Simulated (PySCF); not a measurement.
**PBE/STO-3G run of O2Se (selenium dioxide)**

What is the vertical ionisation energy of O2Se (selenium dioxide) at PBE/STO-3G? 

Program for the calculation: PySCF 2.14.0.

**Measured values to compare with.**

NIST CCCBDB quotes, for the gas: dipole moment 2.62 D.

How close the calculation comes is told at the end.

## Step 1: Starting point

O2Se: 3 atoms, total charge 0, spin state singlet. As SMILES, `O=[Se]=O`. The coordinates come from a PBE0-D4/def2-TZVP relaxation.

Bond lengths: O1–Se2 1.599 Å, Se2–O3 1.599 Å. Angles: O1–Se2–O3 113.8°.

## Step 2: The energy at PBE/STO-3G

The input, calc.py:

```python
from pyscf import gto, dft

mol = gto.Mole()
mol.atom = '''
O      0.850377    -2.440317     0.179222
Se    -0.974872    -0.127934    -0.493729
O      0.124495     2.568270     0.314526
'''
mol.spin = 0
mol.max_memory = 1860
mol.verbose = 3
mol.unit = 'bohr'
mol.basis = 'sto-3g'
mol.build()

mf = dft.RKS(mol, xc='pbe')
mf.grids.level = 5
mf.conv_tol = 1e-10
mf.kernel()
if not mf.converged:
    mf = mf.newton().run(mf.mo_coeff, mf.mo_occ)

e_tot = mf.e_tot
print(f'total energy: {e_tot:.8f} hartree')
```

Started as:

```sh
$ OMP_NUM_THREADS=1 python calc.py
```

Standard output:

```text
converged SCF energy = -2522.51726578825
total energy: -2522.51726579 hartree
```

It took 2.9 s on 1 thread of AMD EPYC 7R13 (Zen 3), shared host; peak memory 0.23 GiB.

## Step 3: The doublet cation at the same level

The input, run.py:

```python
from pyscf import gto, dft

mol = gto.Mole()
mol.atom = [
    ('O', (0.450000, -1.291360, 0.094840)),
    ('Se', (-0.515880, -0.067700, -0.261270)),
    ('O', (0.065880, 1.359070, 0.166440)),
]
mol.spin = 1
mol.verbose = 3
mol.charge = 1
mol.max_memory = 1860
mol.basis = 'sto-3g'
mol.build()

ks = dft.UKS(mol)
ks.xc = 'pbe'
ks.grids.level = 5
ks.conv_tol = 1e-10
ks.kernel()
if not ks.converged:
    ks = ks.newton().run(ks.mo_coeff, ks.mo_occ)

energy = ks.e_tot
print(f'total energy: {energy:.8f} hartree')
```

Started as:

```sh
$ OMP_NUM_THREADS=1 python run.py
```

Standard output:

```text
converged SCF energy = -2522.24852331307  <S^2> = 0.75516794  2S+1 = 2.0051613
total energy: -2522.24852331 hartree
```

Wall time 5.4 s (1 thread of AMD EPYC 7R13 (Zen 3), shared host); peak memory 0.24 GiB.

## Step 4: What came out

At PBE/STO-3G:

```
                                          quantity           value
                        singlet O2Se: total energy  -2522.51727 Eh
                       singlet O2Se: dipole moment          1.18 D
                         singlet O2Se: HOMO energy        -2.12 eV
                         singlet O2Se: LUMO energy        -0.40 eV
                       singlet O2Se: HOMO–LUMO gap         1.72 eV
                      doublet cation: total energy  -2522.24852 Eh
doublet cation: HOMO energy (highest over α and β)       -13.29 eV
 doublet cation: LUMO energy (lowest over α and β)       -12.41 eV
                              doublet cation: ⟨S²⟩           0.755
vertical ionisation energy (to the doublet cation)        7.313 eV
```

In words: Removing an electron at fixed nuclei costs 7.31 eV (169 kcal/mol). The negative HOMO energy of the first species, 2.12 eV, lies 5.19 eV below that difference. Mulliken charges (singlet O2Se) run from -0.32 on O1 to +0.64 on Se2; they depend strongly on the basis. At PBE/STO-3G: The measured dipole moment is 2.62 D (NIST CCCBDB); the computed value is 1.44 D (55 %) too low. Mulliken charges (doublet cation) run from -0.05 on O1 to +1.10 on Se2.
